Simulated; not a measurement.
# GaP: a line through a two-coordinate scan

How does the energy of GaP (P6_3mc, No. 186; 4 atoms in the cell) vary with lattice constant c, at lattice constant a (and b) = 3.795 Å?

Method: DFT PBEsol, scalar-relativistic, plane waves, PAW.

18 further runs of the same task are left out: 18 set aside as unsound or not needed.

## 1. The system as given

Symmetry: P6_3mc, No. 186, hexagonal system. Conventional cell: a = 3.833 Å, b = 3.833 Å, c = 6.319 Å, α = 90.00°, β = 90.00°, γ = 120.00°. Ga (site symmetry 3m) has 4 P at 2.35 to 2.36 Å as nearest neighbours. P (site symmetry 3m) is surrounded by 4 Ga at 2.35 to 2.36 Å.

Coordinates:

```cif
data_structure
_symmetry_space_group_name_H-M 'P 1'
_symmetry_Int_Tables_number 1
_cell_length_a 3.8331
_cell_length_b 3.8331
_cell_length_c 6.3188
_cell_angle_alpha 90.000
_cell_angle_beta 90.000
_cell_angle_gamma 120.000
_cell_volume 80.40
loop_
_atom_site_label
_atom_site_type_symbol
_atom_site_fract_x
_atom_site_fract_y
_atom_site_fract_z
_atom_site_occupancy
Ga1 Ga 0.66667 0.33333 0.50006 1
Ga2 Ga 0.33333 0.66667 0.00006 1
P1 P 0.66667 0.33333 0.87394 1
P2 P 0.33333 0.66667 0.37394 1
```

It goes back to an entry of the Materials Project, which need not be the stable form.

It is the result of an earlier relaxation at this level (volume 20.10 Å³/atom; gap on the mesh: 1.29 eV).

## 2. What is varied

The energy is mapped over the lattice constants a and c of the conventional cell.

First coordinate, lattice constant a (and b): 7 values from 3.718 to 3.948 Å. Second coordinate, lattice constant c: 7 values from 5.561 to 7.077 Å.

Nothing else is relaxed (fractional coordinates fixed). Energies count from the relaxed crystal. Points are written as (first, second).

## 3. Grid point (3.795 Å, 5.561 Å)

input.yaml reads:

```yaml
crystal:
  lattice:
    - [3.7948, 0.0, 0.0]
    - [-1.8974, 3.2863932023, 0.0]
    - [0.0, 0.0, 5.5605]
  atoms:
    - { symbol: Ga, position: [0.6666666667, 0.3333333333, 0.5000605431] }
    - { symbol: Ga, position: [0.3333333333, 0.6666666667, 6.05431e-05] }
    - { symbol: P, position: [0.6666666667, 0.3333333333, 0.8739394569] }
    - { symbol: P, position: [0.3333333333, 0.6666666667, 0.3739394569] }
basis:
  ecutwfc: 420
kpoints:
  mp_grid: { grid: [9, 9, 4] }
hamiltonian:
  xc: pbesol
  pseudopotentials: { kind: paw, paw: { folder: soft_1 } }
scf:
  occupations: { method: gaussian, width: 0.05 }
output:
  forces: true
  stress: true
  eigenvalues: true
```

Launch:

```sh
$ dft run input.yaml --threads 1 --pin off --max-ram 2048MiB --backend cpu --events-out ev --progress --plain --runs-dir out
```

Log, shortened:

```text
Warning: <dir> the record states the generating functional pbe (its physics header spells it `PBE`), which answers neither for hamiltonian.xc's functional nor for the pbesol family's — results may be inconsistent (PPs are generated against a specific XC)
[...]
Warning: RAYON_NUM_THREADS=1 ignored (pool sized by the plan → 1); use --threads N
[...]
Pseudopotentials: kind: paw
Pseudopotential: Ga, paw, valence charge 13, recommended cutoff 420 eV (normal), <dir>
Pseudopotential: P, paw, valence charge 5, recommended cutoff 420 eV (normal), <dir>
Functional definition: PBEsol
[...]
Crystal: 4 atoms, lattice volume = 69.346 Å³
Basis set: ecut = 420 eV, 1387 PW (Γ), exchange–correlation on 54×54×80 points (8 copies of the dense FFT grid, shifted against one another)
Bands: 22, of which v1, the nominal top of the filled ones, is band 18 counted from 1 (17 counted from 0)
Symmetry: 12 space group operations
Space group: P63mc (ITA 186), of the structure as read, at distance tolerance 4.1e-5 Å
k-points: 36 of 324 (time reversal used)
[...]
SCF iter   1: F=—  HF=-8967.345238 eV  |F-HF|=—  |Δ(HF+E_count)|=         —  Δρ=5.16e-2  dr2=1.68e0  ethr=3.10e-3  ⟨swp⟩=6.9  Hψ=4172  notcnv=0
[...]
SCF iter   8: F=-8966.867351 eV  HF=-8966.867351 eV  |F-HF|=2.93e-8  |Δ(HF+E_count)|=   1.31e-6  Δρ=7.06e-6  dr2=3.45e-8  ethr=2.78e-10  ⟨swp⟩=8.0  Hψ=4085  notcnv=0
[...]
SCF converged after 8 iterations
Free energy (F): -8966.867351 eV
[...]
E sigma→0 (E₀):  -8966.867351 eV
Fermi energy:    9.363140 eV
[...]
--- Forces (eV/Å), atoms counted from 1 ---
  atom   1  Ga     0.00000000    -0.00000000    -2.61027096
  atom   2  Ga     0.00000000     0.00000000    -2.61027096
  atom   3  P     -0.00000000     0.00000000     2.61028253
  atom   4  P     -0.00000000    -0.00000000     2.61028253
[...]
--- Stress (GPa, compression-positive) ---
        6.469354       0.000000      -0.000000
        0.000000       6.469354       0.000000
       -0.000000       0.000000      49.183945
  P = ⅓ Tr σ = 20.7076 GPa (207.076 kbar)
--- Band table (eV; the first three rows and the last of 36) ---
  k-point 0: bands = ["-6.1256", "-5.9752", "-5.8374", "-5.8374", "-5.7917", "-5.7917", "-5.7369", "-5.7369", "-5.6958", "-5.6958", "-4.7152", "-1.2587", "1.3297", "6.9811", "6.9811", "9.1378", "9.1427", "9.1427", "9.5786", "12.0756", "12.0756", "12.1882"]
[...]
```

Run time: 12 s. Hardware: 1 thread of Arm Neoverse N1, shared host; peak memory 0.34 GiB.

That is 305 meV/atom from the zero.

## 4. Grid point (3.795 Å, 5.813 Å)

input.yaml, as its differences from that of step 3:

```diff
@@ -4,3 +4,3 @@
     - [-1.8974, 3.2863932023, 0.0]
-    - [0.0, 0.0, 5.5605]
+    - [0.0, 0.0, 5.8133]
   atoms:
```

Launch:

```sh
$ dft run input.yaml --threads 1 --pin off --max-ram 2048MiB --backend cpu --events-out ev --progress --plain --runs-dir out
```

Log, shortened:

```text
Warning: <dir> the record states the generating functional pbe (its physics header spells it `PBE`), which answers neither for hamiltonian.xc's functional nor for the pbesol family's — results may be inconsistent (PPs are generated against a specific XC)
[...]
Warning: RAYON_NUM_THREADS=1 ignored (pool sized by the plan → 1); use --threads N
[...]
[... 4 set-up lines as earlier in the session ...]
[...]
Crystal: 4 atoms, lattice volume = 72.499 Å³
Basis set: ecut = 420 eV, 1435 PW (Γ), exchange–correlation on 54×54×80 points (8 copies of the dense FFT grid, shifted against one another)
Bands: 22, of which v1, the nominal top of the filled ones, is band 18 counted from 1 (17 counted from 0)
[... 1 set-up line as earlier in the session ...]
Space group: P63mc (ITA 186), of the structure as read, at distance tolerance 4.2e-5 Å
k-points: 36 of 324 (time reversal used)
[...]
SCF iter   1: F=—  HF=-8968.006790 eV  |F-HF|=—  |Δ(HF+E_count)|=         —  Δρ=4.92e-2  dr2=1.49e0  ethr=3.10e-3  ⟨swp⟩=6.8  Hψ=4314  notcnv=0
[...]
SCF iter   8: F=-8967.603000 eV  HF=-8967.603000 eV  |F-HF|=3.58e-8  |Δ(HF+E_count)|=   1.52e-6  Δρ=6.16e-6  dr2=2.66e-8  ethr=2.78e-10  ⟨swp⟩=8.0  Hψ=4039  notcnv=0
[...]
SCF converged after 8 iterations
Free energy (F): -8967.603000 eV
[...]
E sigma→0 (E₀):  -8967.603000 eV
Fermi energy:    8.929945 eV
[...]
--- Forces (eV/Å), atoms counted from 1 ---
  atom   1  Ga     0.00000000    -0.00000000    -1.22719830
  atom   2  Ga     0.00000000     0.00000000    -1.22719830
  atom   3  P     -0.00000000     0.00000000     1.22721464
  atom   4  P     -0.00000000    -0.00000000     1.22721464
[...]
--- Stress (GPa, compression-positive) ---
        4.865884       0.000000      -0.000000
        0.000000       4.865884       0.000000
       -0.000000       0.000000      26.876941
  P = ⅓ Tr σ = 12.2029 GPa (122.029 kbar)
--- Band table (eV; the first three rows and the last of 36) ---
[... band rows left out ...]
[...]
```

Wall time 12 s (1 thread of Arm Neoverse N1, shared host); peak memory 0.34 GiB.

On the map this point reads 121 meV/atom.

## 5. The run at (3.795 Å, 6.066 Å)

input.yaml, as its differences from that of step 4:

```diff
@@ -4,3 +4,3 @@
     - [-1.8974, 3.2863932023, 0.0]
-    - [0.0, 0.0, 5.8133]
+    - [0.0, 0.0, 6.066]
   atoms:
```

Launch:

```sh
$ dft run input.yaml --threads 1 --pin off --max-ram 2048MiB --backend cpu --events-out ev --progress --plain --runs-dir out
```

Log, shortened:

```text
[...]
SCF converged after 8 iterations
Free energy (F): -8967.968562 eV
[...]
E sigma→0 (E₀):  -8967.968562 eV
Fermi energy:    8.529081 eV
[...]
--- Forces (eV/Å), atoms counted from 1 ---
  atom   1  Ga     0.00000000     0.00000000    -0.37393205
  atom   2  Ga    -0.00000000    -0.00000000    -0.37393205
  atom   3  P      0.00000000    -0.00000000     0.37393769
  atom   4  P     -0.00000000     0.00000000     0.37393769
[...]
--- Stress (GPa, compression-positive) ---
        3.563056       0.000000       0.000000
       -0.000000       3.563056       0.000000
        0.000000       0.000000      11.234649
  P = ⅓ Tr σ = 6.1203 GPa (61.203 kbar)
--- Band table (eV; the first three rows and the last of 36) ---
  k-point 0: bands = ["-6.9513", "-6.8358", "-6.8146", "-6.8146", "-6.7944", "-6.7944", "-6.7180", "-6.7180", "-6.6890", "-6.6890", "-5.2011", "-2.7002", "0.7129", "6.4378", "6.4378", "7.8340", "7.9538", "7.9538", "9.1029", "10.3809", "11.3498", "11.3498"]
[...]
```

Wall time 12 s (1 thread of Arm Neoverse N1, shared host); peak memory 0.35 GiB.

Energy on the map's scale: 30 meV/atom.

## 6. Point (3.795 Å, 6.319 Å)

input.yaml, as its differences from that of step 5:

```diff
@@ -4,3 +4,3 @@
     - [-1.8974, 3.2863932023, 0.0]
-    - [0.0, 0.0, 6.066]
+    - [0.0, 0.0, 6.3187970033]
   atoms:
```

Launch:

```sh
$ dft run input.yaml --threads 1 --pin off --max-ram 2048MiB --backend cpu --events-out ev --progress --plain --runs-dir out
```

Log, shortened:

```text
[...]
SCF converged after 8 iterations
Free energy (F): -8968.076579 eV
[...]
E sigma→0 (E₀):  -8968.076579 eV
Fermi energy:    8.156614 eV
[...]
--- Forces (eV/Å), atoms counted from 1 ---
  atom   1  Ga     0.00000000    -0.00000000     0.10000819
  atom   2  Ga     0.00000000     0.00000000     0.10000819
  atom   3  P      0.00000000     0.00000000    -0.10001828
  atom   4  P      0.00000000    -0.00000000    -0.10001828
[...]
--- Stress (GPa, compression-positive) ---
        2.473682      -0.000000       0.000000
       -0.000000       2.473682       0.000000
        0.000000       0.000000       0.426118
  P = ⅓ Tr σ = 1.7912 GPa (17.912 kbar)
--- Band table (eV; the first three rows and the last of 36) ---
  k-point 0: bands = ["-7.3683", "-7.2784", "-7.2763", "-7.2763", "-7.2612", "-7.2612", "-7.1822", "-7.1822", "-7.1606", "-7.1606", "-5.4127", "-3.3089", "0.4691", "6.1798", "6.1798", "7.2133", "7.4405", "7.4405", "8.8723", "9.3646", "11.0401", "11.0401"]
[...]
```

Wall time 12 s (1 thread of Arm Neoverse N1, shared host); peak memory 0.31 GiB.

That is 3.0 meV/atom from the zero.

## 7. Variant: symmetry.detect false, ecutwfc left out

input.yaml, as its differences from that of step 6:

```diff
@@ -10,4 +10,3 @@
     - { symbol: P, position: [0.3333333333, 0.6666666667, 0.3739394569] }
-basis:
-  ecutwfc: 420
+  symmetry: { detect: false }
 kpoints:
@@ -21,3 +20,3 @@
   forces: true
+  eigenvalues: true
   stress: true
-  eigenvalues: true
```

Launch:

```sh
$ dft run input.yaml --threads 1 --pin off --max-ram 2048MiB --backend cpu --events-out ev --progress --plain --runs-dir out
```

Log, shortened:

```text
Warning: <dir> the record states the generating functional pbe (its physics header spells it `PBE`), which answers neither for hamiltonian.xc's functional nor for the pbesol family's — results may be inconsistent (PPs are generated against a specific XC)
[...]
Warning: RAYON_NUM_THREADS=1 ignored (pool sized by the plan → 1); use --threads N
[...]
[... 4 set-up lines as earlier in the session ...]
[...]
Crystal: 4 atoms, lattice volume = 78.803 Å³
Basis set: ecut = 420 eV, 1533 PW (Γ), exchange–correlation on 54×54×90 points (8 copies of the dense FFT grid, shifted against one another)
Bands: 22, of which v1, the nominal top of the filled ones, is band 18 counted from 1 (17 counted from 0)
Symmetry: 1 space group operations
k-points: 163 of 324 (time reversal used)
[...]
SCF iter   1: F=—  HF=-8968.408360 eV  |F-HF|=—  |Δ(HF+E_count)|=         —  Δρ=4.57e-2  dr2=1.29e0  ethr=3.10e-3  ⟨swp⟩=6.9  Hψ=19063  notcnv=0
[...]
SCF iter   8: F=-8968.076579 eV  HF=-8968.076578 eV  |F-HF|=2.68e-8  |Δ(HF+E_count)|=   1.75e-6  Δρ=6.10e-6  dr2=2.93e-8  ethr=2.78e-10  ⟨swp⟩=8.2  Hψ=18125  notcnv=0
[...]
SCF converged after 8 iterations
Free energy (F): -8968.076579 eV
[...]
E sigma→0 (E₀):  -8968.076579 eV
Fermi energy:    8.156613 eV
[...]
--- Forces (eV/Å), atoms counted from 1 ---
  atom   1  Ga     0.00000015    -0.00000004     0.09999938
  atom   2  Ga    -0.00000004     0.00000016     0.10001671
  atom   3  P      0.00000003    -0.00000014    -0.10002316
  atom   4  P     -0.00000012    -0.00000003    -0.10001271
[...]
--- Stress (GPa, compression-positive) ---
        2.473682      -0.000000       0.000000
       -0.000000       2.473682       0.000000
        0.000000       0.000000       0.426122
  P = ⅓ Tr σ = 1.7912 GPa (17.912 kbar)
--- Band table (eV; the first three rows and the last of 163) ---
  k-point 0: bands = ["-7.3683", "-7.2783", "-7.2763", "-7.2763", "-7.2612", "-7.2612", "-7.1822", "-7.1822", "-7.1606", "-7.1606", "-5.4127", "-3.3089", "0.4691", "6.1798", "6.1798", "7.2133", "7.4405", "7.4405", "8.8723", "9.3646", "11.0401", "11.0401"]
[...]
```

Run time: 51 s. Hardware: 1 thread of Arm Neoverse N1, shared host; peak memory 0.46 GiB.

```
    run     ending  energy change  pressure (GPa)  gap (eV)  force (eV/Å)  cycles  time
 step 6  converged              0             1.8      1.43          0.10       8  12 s
variant  converged   0.0 meV/atom             1.8      1.43          0.10       8  51 s
```

Energy and cycle count are those of the reference, so the change (use of symmetry) left the result and the number of cycles as they were. Cost: 51 s against 12 s.

## 8. Grid point (3.795 Å, 6.572 Å)

input.yaml, as its differences from that of step 6:

```diff
@@ -4,3 +4,3 @@
     - [-1.8974, 3.2863932023, 0.0]
-    - [0.0, 0.0, 6.3187970033]
+    - [0.0, 0.0, 6.5715]
   atoms:
@@ -23 +23,5 @@
   eigenvalues: true
+  write_density: true
+  write_potential: true
+  elf: true
+  volumetric_format: npy
```

Launch:

```sh
$ dft run input.yaml --threads 1 --pin off --max-ram 2048MiB --backend cpu --events-out ev --progress --plain --runs-dir out
```

Log, shortened:

```text
Warning: <dir> the record states the generating functional pbe (its physics header spells it `PBE`), which answers neither for hamiltonian.xc's functional nor for the pbesol family's — results may be inconsistent (PPs are generated against a specific XC)
[...]
Warning: RAYON_NUM_THREADS=1 ignored (pool sized by the plan → 1); use --threads N
[...]
[... 4 set-up lines as earlier in the session ...]
[...]
Crystal: 4 atoms, lattice volume = 81.955 Å³
Basis set: ecut = 420 eV, 1605 PW (Γ), exchange–correlation on 54×54×90 points (8 copies of the dense FFT grid, shifted against one another)
Bands: 22, of which v1, the nominal top of the filled ones, is band 18 counted from 1 (17 counted from 0)
[... 1 set-up line as earlier in the session ...]
Space group: P63mc (ITA 186), of the structure as read, at distance tolerance 4.3e-5 Å
k-points: 36 of 324 (time reversal used)
[...]
SCF iter   1: F=—  HF=-8968.330772 eV  |F-HF|=—  |Δ(HF+E_count)|=         —  Δρ=4.44e-2  dr2=1.27e0  ethr=3.10e-3  ⟨swp⟩=6.9  Hψ=4184  notcnv=0
[...]
SCF iter   8: F=-8968.008225 eV  HF=-8968.008225 eV  |F-HF|=3.29e-8  |Δ(HF+E_count)|=   1.75e-6  Δρ=5.34e-6  dr2=2.34e-8  ethr=2.78e-10  ⟨swp⟩=13.0  Hψ=6673  notcnv=0
[...]
SCF converged after 8 iterations
Free energy (F): -8968.008225 eV
[...]
E sigma→0 (E₀):  -8968.008225 eV
Fermi energy:    7.657344 eV
[...]
--- Forces (eV/Å), atoms counted from 1 ---
  atom   1  Ga    -0.00000000    -0.00000000     0.30261884
  atom   2  Ga     0.00000000     0.00000000     0.30261884
  atom   3  P     -0.00000000     0.00000000    -0.30263143
  atom   4  P      0.00000000    -0.00000000    -0.30263143
[...]
--- Stress (GPa, compression-positive) ---
        1.550332      -0.000000       0.000000
       -0.000000       1.550332       0.000000
        0.000000       0.000000      -6.884810
  P = ⅓ Tr σ = -1.2614 GPa (-12.614 kbar)
--- Band table (eV; the first three rows and the last of 36) ---
[... band rows left out ...]
[...]
```

Wall time 16 s (1 thread of Arm Neoverse N1, shared host); peak memory 0.32 GiB.

Density in a lattice plane of the grid's cell (edges 3.79 and 6.57 Å, at 0.333 of the third edge), which holds Ga and P.

Ten even steps from ' ' (0.03 e/Å³) to '@' (36.04 e/Å³):
```
                            
                            
                            
                            
                            
                            
                            
                            
                ..----      
                --@@##..    
                ..----      
                            
                            
                            
                            
                            
                            
                            
                            
                            
```
Columns run along the first of these edges and rows up along the second, over one cell in 14 and 20 even steps from the bottom left corner. Atoms in the plane (fractional): Ga at (0.67, 0.50), P at (0.67, 0.87).

ELF in the same plane.

Values, 12 rows by 6 columns:
```
0.68 0.27 0.66 0.76 0.04 0.78
0.61 0.18 0.60 0.65 0.09 0.68
0.35 0.05 0.35 0.80 0.90 0.80
0.15 0.03 0.16 0.49 0.53 0.50
0.26 0.17 0.25 0.24 0.11 0.24
0.48 0.53 0.47 0.17 0.07 0.17
0.68 0.69 0.66 0.27 0.12 0.26
0.61 0.63 0.60 0.33 0.21 0.31
0.35 0.51 0.35 0.12 0.07 0.11
0.16 0.28 0.17 0.05 0.04 0.05
0.25 0.22 0.25 0.34 0.37 0.34
0.48 0.25 0.48 0.77 0.68 0.78
```
Columns run along the first of these edges and rows up along the second, over one cell in 6 and 12 even steps from the bottom left corner. Atoms in the plane (fractional): Ga at (0.67, 0.50), P at (0.67, 0.87).

Both are smooth fields of the valence electrons: close to the nuclei they are not physical.

Maxima of ELF outside the ion cores: 0.91 on the P–Ga line, 0.8 Å from P; 0.91 in the shell around P, 0.8 Å from P.

On the map this point reads 20 meV/atom.

## 9. Changed: starting moments, occupations.width 0.001, spin_polarized true

input.yaml reads:

```yaml
crystal:
  lattice:
    - [3.7948, 0.0, 0.0]
    - [-1.8974, 3.2863932023, 0.0]
    - [0.0, 0.0, 6.5715]
  atoms:
    - { symbol: Ga, position: [0.6666666667, 0.3333333333, 0.5000605431], spin: 2.0 }
    - { symbol: Ga, position: [0.3333333333, 0.6666666667, 6.05431e-05], spin: 3.0 }
    - { symbol: P, position: [0.6666666667, 0.3333333333, 0.8739394569], spin: 2.0 }
    - { symbol: P, position: [0.3333333333, 0.6666666667, 0.3739394569], spin: 3.0 }
basis:
  ecutwfc: 420
kpoints:
  mp_grid: { grid: [9, 9, 4] }
hamiltonian:
  xc: pbesol
  pseudopotentials: { kind: paw, paw: { folder: soft_1 } }
scf:
  occupations: { method: gaussian, width: 0.001 }
output:
  forces: true
  eigenvalues: true
  stress: true
magnetization:
  spin_polarized: true
```

Launch:

```sh
$ dft run input.yaml --threads 1 --pin off --max-ram 2048MiB --backend cpu --events-out ev --progress --plain --runs-dir out
```

Log, shortened:

```text
Warning: <dir> the record states the generating functional pbe (its physics header spells it `PBE`), which answers neither for hamiltonian.xc's functional nor for the pbesol family's — results may be inconsistent (PPs are generated against a specific XC)
[...]
Warning: RAYON_NUM_THREADS=1 ignored (pool sized by the plan → 1); use --threads N
[...]
[... 4 set-up lines as earlier in the session ...]
[...]
Crystal: 4 atoms, lattice volume = 81.955 Å³
Basis set: ecut = 420 eV, 1605 PW (Γ), exchange–correlation on 54×54×90 points (8 copies of the dense FFT grid, shifted against one another)
Bands: 28, of which v1, the nominal top of the filled ones, is band 18 counted from 1 (17 counted from 0)
Symmetry: 6 space group operations
Space group: P3m1 (ITA 156), of the structure as read, at distance tolerance 4.3e-5 Å
Magnetic group: BNS 156.49 (UNI 1279), of the structure as read, at distance tolerance 4.3e-5 Å
k-points: 43 of 324 (time reversal used)
[...]
WARN: the starting moments were not kept: the SCF closed with an absolute magnetisation of 2.3e-6 μB, where they sum to 10 μB in size (4 sites). That is at most 0.1 of that sum. Measured as dr2_m measures the in/out step, that magnetisation stands 3.9e-13 eV from none, at or under the [...]
SCF converged after 15 iterations
Magnetization: 0.0000 μB (18.0000 up, 18.0000 down)
Absolute magnetization: 0.0000 μB (∫|ρ↑−ρ↓|, with the PAW one-centre terms)
Spin contamination: 0.0000 ħ² per cell (⟨S²⟩ above its minimum at these occupations)
Per-site moments (μB) at R_I (Å): [(-7.98431789723523e-8, 0.9662618815775202), (-1.6885480347176526e-7, 0.9662618815775202), (2.5217311687781957e-7, 0.9662618815775202), (-2.5009552892158606e-7, 0.9662618815775202)]
Free energy (F): -8968.008225 eV
[...]
E sigma→0 (E₀):  -8968.008225 eV
Fermi energy:    7.656712 eV
[...]
--- Forces (eV/Å), atoms counted from 1 ---
  atom   1  Ga     0.00000000    -0.00000000     0.30262738
  atom   2  Ga     0.00000000     0.00000000     0.30262635
  atom   3  P     -0.00000000     0.00000000    -0.30262743
  atom   4  P     -0.00000000    -0.00000000    -0.30262624
[...]
--- Stress (GPa, compression-positive) ---
        1.550296       0.000000      -0.000000
        0.000000       1.550296      -0.000000
       -0.000000      -0.000000      -6.884789
  P = ⅓ Tr σ = -1.2614 GPa (-12.614 kbar)
--- Band table (eV; the first three rows and the last of 86) ---
[... band rows left out ...]
[...]
```

Wall time 58 s (1 thread of Arm Neoverse N1, shared host); peak memory 0.39 GiB.

```
    run     ending       energy change  pressure (GPa)  gap (eV)  force (eV/Å)  cycles  time
 step 8  converged                   0            -1.3      1.36          0.30       8  16 s
variant  converged  0.0 meV/atom (σ→0)            -1.3      1.36          0.30      15  58 s
```

With the changed spin polarisation and smearing the energy stays within 0.5 meV/atom: no moment survives, so both runs end on the same non-magnetic state.

(Part 1 of 2 ends here.)
